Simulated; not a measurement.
**C2H6OSi: one molecule under many settings**

How do the results and run time of C2H6OSi respond when the settings are drawn wide?

Method: the settings change from run to run; program: unnamed code, Gaussian basis.

## 1. The geometry

An earlier PBE0-D4 in a triple-zeta def2 set relaxation fixed the geometry.

SMILES `C1OC[SiH2]1`, 10 atoms, charge 0, spin multiplicity 1.

Atoms are counted from 1 here; the program's logs count them from 0.

Bond lengths: C1–O2 1.442 Å, C1–Si4 1.893 Å, C1–H5 1.096 Å, C1–H6 1.093 Å, O2–C3 1.442 Å, C3–Si4 1.893 Å, C3–H7 1.096 Å, C3–H8 1.093 Å, Si4–H9 1.488 Å, Si4–H10 1.489 Å. Angles: O2–C1–Si4 90.3°, O2–C1–H5 111.1°, O2–C1–H6 110.6°, Si4–C1–H5 116.1°, Si4–C1–H6 118.8°, H5–C1–H6 108.5°, C1–O2–C3 104.2°, O2–C3–Si4 90.3°, O2–C3–H7 111.1°, O2–C3–H8 110.6°, Si4–C3–H7 116.1°, Si4–C3–H8 118.8°, H7–C3–H8 108.5°, C1–Si4–C3 73.9°, C1–Si4–H9 116.5°, C1–Si4–H10 119.2°, C3–Si4–H9 116.5°, C3–Si4–H10 119.2° and more.

## 2. B97M-V/aug-cc-pVDZ

The input, in.yaml:

```yaml
crystal:
  periodic: [false, false, false]
  atoms:
    - {symbol: C, position_ang: [-0.888419, 0.568438, -0.621282]}
    - {symbol: O, position_ang: [-0.853771, -0.872697, -0.575070]}
    - {symbol: C, position_ang: [0.375162, -1.176245, 0.116167]}
    - {symbol: Si, position_ang: [0.589422, 0.651785, 0.558781]}
    - {symbol: H, position_ang: [-0.714324, 0.934732, -1.639585]}
    - {symbol: H, position_ang: [-1.857564, 0.940394, -0.279105]}
    - {symbol: H, position_ang: [1.119586, -1.597453, -0.569280]}
    - {symbol: H, position_ang: [0.196274, -1.895442, 0.919556]}
    - {symbol: H, position_ang: [0.293266, 1.032383, 1.966327]}
    - {symbol: H, position_ang: [1.823567, 1.362904, 0.126290]}
basis:
  gaussian: {orbitals: aug-cc-pVDZ}
hamiltonian: {xc: {name: B97M-V}}
```

Command:

```sh
> dft run in.yaml --threads 2 --pin off --events-out ev --progress --plain --max-ram 4352MiB
```

Output:

```text
Functional definition: B97M-V
  name "B97M-V"
  cite "Mardirossian & Head-Gordon, J. Chem. Phys. 142, 074111 (2015) doi:10.1063/1.4907719"
  cite "Becke, J. Chem. Phys. 107, 8554 (1997) doi:10.1063/1.475007"
  cite "Vydrov & Van Voorhis, J. Chem. Phys. 133, 244103 (2010) doi:10.1063/1.3521275"
  # Of w^i u^j: cxij and so on, Table III.
  parameter cx00 = 1.000
  parameter cx01 = 1.308
  parameter cx02 = 1.901
  parameter cx10 = 0.416
  parameter cx11 = 3.070
  parameter css00 = 1.000
  parameter css02 = -1.855
  parameter css10 = -5.668
  parameter css32 = -20.497
  parameter css42 = -20.364
  parameter cos00 = 1.000
  parameter cos01 = 1.573
  parameter cos03 = -6.298
  parameter cos10 = 2.535
  parameter cos32 = -6.427
  parameter b = 6.0
  parameter c = 0.01
  gx(w, u) = cx00 + cx01*u + cx02*u^2 + (cx10 + cx11*u)*w
  gss(w, u) = css00 + css02*u^2 + css10*w + (css32*w^3 + css42*w^4)*u^2
  gos(w, u) = cos00 + cos01*u + cos03*u^3 + cos10*w + cos32*w^3*u^2
  exchange = spin_sum(e_x_unif_s*gx(b97_w, b97_u_x))
  correlation = spin_sum(e_c_pw_mod_same_spin*gss(b97_w, b97_u_same))
      + integral(e_c_pw_mod_opposite_spin*gos(b97_w_opposite, b97_u_opposite)) + vv10(b, c)
1350 factors; their error is unknown
mean field evaluation 1: about -12084.2549 eV, gradient 5.8e1 eV
mean field evaluation 2: about -12054.4442 eV, gradient 1.2e2 eV
mean field evaluation 4: about -12092.5549 eV, gradient 1.2e1 eV
mean field evaluation 8: about -12092.8257 eV, gradient 2.3e-1 eV
mean field evaluation 16: about -12092.7658 eV, gradient 6.4e-5 eV
mean field -12092.76577062 eV, -444.4009452992 hartree, gradient 1.8e-5 eV, S^2 0.000000; 0 other end points of the search recorded, 0 dependent functions left out
reference -12092.76589173 eV, -444.4009497498 hartree; 20, 20 occupied and 130, 130 virtual orbitals, 1350 factors
Total energy: -12092.76589173 eV, -444.4009497498 hartree
```

Run time: 13 s. Hardware: 2 threads of Arm Neoverse V1, shared host.

## 3. B97M-V/x2c-TZVPPall

Set apart from the defaults: multiplicity 3, relativity set to none.

in.yaml, as its differences from that of step 2:

```diff
@@ -14,3 +14,5 @@
 basis:
-  gaussian: {orbitals: aug-cc-pVDZ}
-hamiltonian: {xc: {name: B97M-V}}
+  gaussian: {orbitals: x2c-TZVPPall}
+magnetization: {spin_polarized: true, initial_magnetization: 2}
+hamiltonian: {xc: {name: B97M-V}, pseudopotentials: {relativity: none}}
+output: {forces: true}
```

Same command.

Output (excerpt; [...] marks lines left out):

```text
Functional definition: B97M-V
  name "B97M-V"
  cite "Mardirossian & Head-Gordon, J. Chem. Phys. 142, 074111 (2015) doi:10.1063/1.4907719"
  cite "Becke, J. Chem. Phys. 107, 8554 (1997) doi:10.1063/1.475007"
  cite "Vydrov & Van Voorhis, J. Chem. Phys. 133, 244103 (2010) doi:10.1063/1.3521275"
  # Of w^i u^j: cxij and so on, Table III.
[...]
  gx(w, u) = cx00 + cx01*u + cx02*u^2 + (cx10 + cx11*u)*w
  gss(w, u) = css00 + css02*u^2 + css10*w + (css32*w^3 + css42*w^4)*u^2
  gos(w, u) = cos00 + cos01*u + cos03*u^3 + cos10*w + cos32*w^3*u^2
[...]
      + integral(e_c_pw_mod_opposite_spin*gos(b97_w_opposite, b97_u_opposite)) + vv10(b, c)
1167 factors; their error is unknown
[...]
mean field -12086.08707673 eV, -444.1555078259 hartree, gradient 4.2e-6 eV, S^2 2.006183; 8 other end points of the search recorded, 0 dependent functions left out
[...]
WARN: the results are in doubt because the basis set is contracted for relativity, which is off
[...]
Atom 0 at    -0.888419     0.568438    -0.621282 Å, force    -1.276032     0.143854    -0.977377 eV/Å
Atom 1 at    -0.853771    -0.872697    -0.575070 Å, force    -0.620381    -0.040319     0.966560 eV/Å
Atom 2 at     0.375162    -1.176245     0.116167 Å, force    -0.016032    -1.594998    -0.242259 eV/Å
Atom 3 at     0.589422     0.651785     0.558781 Å, force     2.457227     2.265421     1.151936 eV/Å
Atom 4 at    -0.714324     0.934732    -1.639585 Å, force     0.301108     0.088457     0.159069 eV/Å
Atom 5 at    -1.857564     0.940394    -0.279105 Å, force    -0.063568    -0.412394    -0.404711 eV/Å
Atom 6 at     1.119586    -1.597453    -0.569280 Å, force     0.133686     0.319508     0.061381 eV/Å
Atom 7 at     0.196274    -1.895442     0.919556 Å, force    -0.229658    -0.182982    -0.501639 eV/Å
Atom 8 at     0.293266     1.032383     1.966327 Å, force    -0.463050    -0.326054     0.021220 eV/Å
Atom 9 at     1.823567     1.362904     0.126290 Å, force    -0.223299    -0.260492    -0.234181 eV/Å
Dipole moment:    -0.379264    -0.446260    -0.406112 e Å
In doubt: the basis set is contracted for relativity, which is off
```

It took 59 s on 2 threads of Arm Neoverse V1, shared host; peak memory 0.77 GiB.

Largest force 3.535 eV/Å, dipole 3.42 D, ⟨S²⟩ 2.006. The log holds a warning on this run.

## 4. PBE0/x2c-TZVPPall

Options: atoms shaken by 0.15 Å, D4 dispersion.

The input, in.yaml:

```yaml
crystal:
  periodic: [false, false, false]
  atoms:
    - {symbol: C, position_ang: [-0.839117, 0.325537, -0.559049]}
    - {symbol: O, position_ang: [-0.841996, -0.963506, -0.309690]}
    - {symbol: C, position_ang: [0.565391, -1.384702, 0.163877]}
    - {symbol: Si, position_ang: [0.737890, 0.380779, 0.390861]}
    - {symbol: H, position_ang: [-0.783170, 0.600965, -1.713521]}
    - {symbol: H, position_ang: [-1.990377, 0.736327, -0.218051]}
    - {symbol: H, position_ang: [0.934866, -1.794236, -0.500144]}
    - {symbol: H, position_ang: [0.219245, -1.775898, 0.933315]}
    - {symbol: H, position_ang: [0.462747, 1.181159, 1.632300]}
    - {symbol: H, position_ang: [1.817159, 1.451105, 0.254444]}
basis:
  gaussian: {orbitals: x2c-TZVPPall}
hamiltonian: {xc: {name: PBE0}, dispersion: d4}
output: {forces: true}
```

Same command.

Output (excerpt; [...] marks lines left out):

```text
Functional definition: PBE0
  name "PBE0"
  cite "Adamo & Barone, J. Chem. Phys. 110, 6158 (1999) doi:10.1063/1.478522"
  cite "Perdew, Burke & Ernzerhof, Phys. Rev. Lett. 77, 3865 (1996) doi:10.1103/PhysRevLett.77.3865"
  parent pbe
[...]
1167 factors; their error is unknown
[...]
mean field -12103.49920908 eV, -444.7953918873 hartree, gradient 1.6e-5 eV, S^2 0.000000; 0 other end points of the search recorded, 0 dependent functions left out
[...]
reference -12103.49923960 eV, -444.7953930088 hartree; 20, 20 occupied and 199, 199 virtual orbitals, 1167 factors
Total energy: -12103.65373273 eV, -444.8010705265 hartree
Relativity: scalar
Atom 0 at    -0.839117     0.325537    -0.559049 Å, force    -3.270755     5.326756    -2.707895 eV/Å
Atom 1 at    -0.841996    -0.963506    -0.309690 Å, force     0.573917    -5.388509     0.238375 eV/Å
Atom 2 at     0.565391    -1.384702     0.163877 Å, force    -6.448781    10.286852     4.233375 eV/Å
Atom 3 at     0.737890     0.380779     0.390861 Å, force     0.589653     5.338419     1.283709 eV/Å
Atom 4 at    -0.783170     0.600965    -1.713521 Å, force    -0.142102    -0.482934     1.797923 eV/Å
Atom 5 at    -1.990377     0.736327    -0.218051 Å, force     3.358692    -0.399187    -0.680929 eV/Å
Atom 6 at     0.934866    -1.794236    -0.500144 Å, force     6.786853    -7.703381   -11.043843 eV/Å
Atom 7 at     0.219245    -1.775898     0.933315 Å, force    -1.436041    -4.785440     7.169804 eV/Å
Atom 8 at     0.462747     1.181159     1.632300 Å, force    -0.384505    -1.199129     0.746325 eV/Å
Atom 9 at     1.817159     1.451105     0.254444 Å, force     0.373071    -0.993446    -1.036844 eV/Å
Dipole moment:     0.283019    -0.230136     0.012935 e Å
```

Wall time 6 s (2 threads of Arm Neoverse V1, shared host); peak memory 0.52 GiB.

Largest force 15.079 eV/Å, dipole 1.75 D.

## 5. B97M-V/6-31G*

Set apart from the defaults: coordinates scaled by 1.25.

The input, in.yaml:

```yaml
crystal:
  periodic: [false, false, false]
  atoms:
    - {symbol: C, position_ang: [-1.110523, 0.710548, -0.776603]}
    - {symbol: O, position_ang: [-1.067214, -1.090871, -0.718837]}
    - {symbol: C, position_ang: [0.468952, -1.470306, 0.145209]}
    - {symbol: Si, position_ang: [0.736777, 0.814731, 0.698476]}
    - {symbol: H, position_ang: [-0.892905, 1.168415, -2.049481]}
    - {symbol: H, position_ang: [-2.321955, 1.175493, -0.348881]}
    - {symbol: H, position_ang: [1.399483, -1.996816, -0.711600]}
    - {symbol: H, position_ang: [0.245343, -2.369302, 1.149445]}
    - {symbol: H, position_ang: [0.366583, 1.290479, 2.457909]}
    - {symbol: H, position_ang: [2.279459, 1.703630, 0.157863]}
basis:
  gaussian: {orbitals: "6-31G*"}
hamiltonian: {xc: {name: B97M-V}}
output: {forces: true}
```

The command is unchanged.

Output (excerpt; [...] marks lines left out):

```text
Functional definition: B97M-V
  name "B97M-V"
  cite "Mardirossian & Head-Gordon, J. Chem. Phys. 142, 074111 (2015) doi:10.1063/1.4907719"
  cite "Becke, J. Chem. Phys. 107, 8554 (1997) doi:10.1063/1.475007"
  cite "Vydrov & Van Voorhis, J. Chem. Phys. 133, 244103 (2010) doi:10.1063/1.3521275"
  # Of w^i u^j: cxij and so on, Table III.
[...]
  gx(w, u) = cx00 + cx01*u + cx02*u^2 + (cx10 + cx11*u)*w
  gss(w, u) = css00 + css02*u^2 + css10*w + (css32*w^3 + css42*w^4)*u^2
  gos(w, u) = cos00 + cos01*u + cos03*u^3 + cos10*w + cos32*w^3*u^2
[...]
      + integral(e_c_pw_mod_opposite_spin*gos(b97_w_opposite, b97_u_opposite)) + vv10(b, c)
939 factors; their error is unknown
[...]
mean field -12082.85900541 eV, -444.0368783927 hartree, gradient 7.8e-5 eV, S^2 0.000000; 0 other end points of the search recorded, 0 dependent functions left out
[...]
Atom 0 at    -1.110523     0.710548    -0.776603 Å, force    -0.244461    -0.866740    -0.392733 eV/Å
Atom 1 at    -1.067214    -1.090871    -0.718837 Å, force     3.173520     3.027423     1.724878 eV/Å
Atom 2 at     0.468952    -1.470306     0.145209 Å, force    -0.689995    -0.251999    -0.652730 eV/Å
Atom 3 at     0.736777     0.814731     0.698476 Å, force    -1.055825    -1.099832    -0.794954 eV/Å
Atom 4 at    -0.892905     1.168415    -2.049481 Å, force    -0.667761    -1.649079     3.997776 eV/Å
Atom 5 at    -2.321955     1.175493    -0.348881 Å, force     3.828614    -1.725349    -1.329765 eV/Å
Atom 6 at     1.399483    -1.996816    -0.711600 Å, force    -3.095950     1.703831     2.580647 eV/Å
Atom 7 at     0.245343    -2.369302     1.149445 Å, force     0.481146     2.896730    -3.283405 eV/Å
Atom 8 at     0.366583     1.290479     2.457909 Å, force     0.579685    -0.709504    -2.670854 eV/Å
Atom 9 at     2.279459     1.703630     0.157863 Å, force    -2.308972    -1.325481     0.821140 eV/Å
Dipole moment:     0.263245     0.252007     0.145317 e Å
```

Wall time 6.5 s (2 threads of Arm Neoverse V1, shared host).

Largest force 4.713 eV/Å, dipole 1.88 D.

## 6. LC-wPBE/def2-TZVP

Set apart from the defaults: a grid of angular degree 47, finite nuclei, a point charge of 2.00 e beside it.

The input, in.yaml:

```yaml
crystal:
  periodic: [false, false, false]
  atoms:
    - {symbol: C, position_ang: [-0.888419, 0.568438, -0.621282]}
    - {symbol: O, position_ang: [-0.853771, -0.872697, -0.575070]}
    - {symbol: C, position_ang: [0.375162, -1.176245, 0.116167]}
    - {symbol: Si, position_ang: [0.589422, 0.651785, 0.558781]}
    - {symbol: H, position_ang: [-0.714324, 0.934732, -1.639585]}
    - {symbol: H, position_ang: [-1.857564, 0.940394, -0.279105]}
    - {symbol: H, position_ang: [1.119586, -1.597453, -0.569280]}
    - {symbol: H, position_ang: [0.196274, -1.895442, 0.919556]}
    - {symbol: H, position_ang: [0.293266, 1.032383, 1.966327]}
    - {symbol: H, position_ang: [1.823567, 1.362904, 0.126290]}
basis:
  gaussian: {orbitals: def2-TZVP, final_grid: {core_spheres: 20, valence_spheres: 16, degree: 47}, nuclear_model: gaussian, point_charges: [{charge: 2.00, position_ang: [5.642, 0.068, -0.558]}]}
hamiltonian: {xc: {name: LC-wPBE}}
```

Same command.

Output (excerpt; [...] marks lines left out):

```text
Functional definition: LC-wPBE
  name "LC-wPBE"
  cite "Vydrov & Scuseria, J. Chem. Phys. 125, 234109 (2006) doi:10.1063/1.2409292"
  cite "Heyd & Scuseria, J. Chem. Phys. 120, 7274 (2004) doi:10.1063/1.1668634"
  cite "Ernzerhof & Perdew, J. Chem. Phys. 109, 3313 (1998) doi:10.1063/1.476928"
  cite "Perdew, Burke & Ernzerhof, Phys. Rev. Lett. 77, 3865 (1996) doi:10.1103/PhysRevLett.77.3865"
  parent pbe
[...]
1027 factors; their error is unknown
367 factors; integrals over basis functions are off by at most 1.8e-5 eV
[...]
mean field -12092.05190815 eV, -444.3747113373 hartree, gradient 2.1e-5 eV, S^2 0.000000; 0 other end points of the search recorded, 0 dependent functions left out
reference -12092.05190816 eV, -444.3747113375 hartree; 20, 20 occupied and 146, 146 virtual orbitals, 1027 factors
Total energy: -12092.05190816 eV, -444.3747113375 hartree
```

It took 4.2 s on 2 threads of Arm Neoverse V1, shared host.

(Part 1 of 2 ends here.)
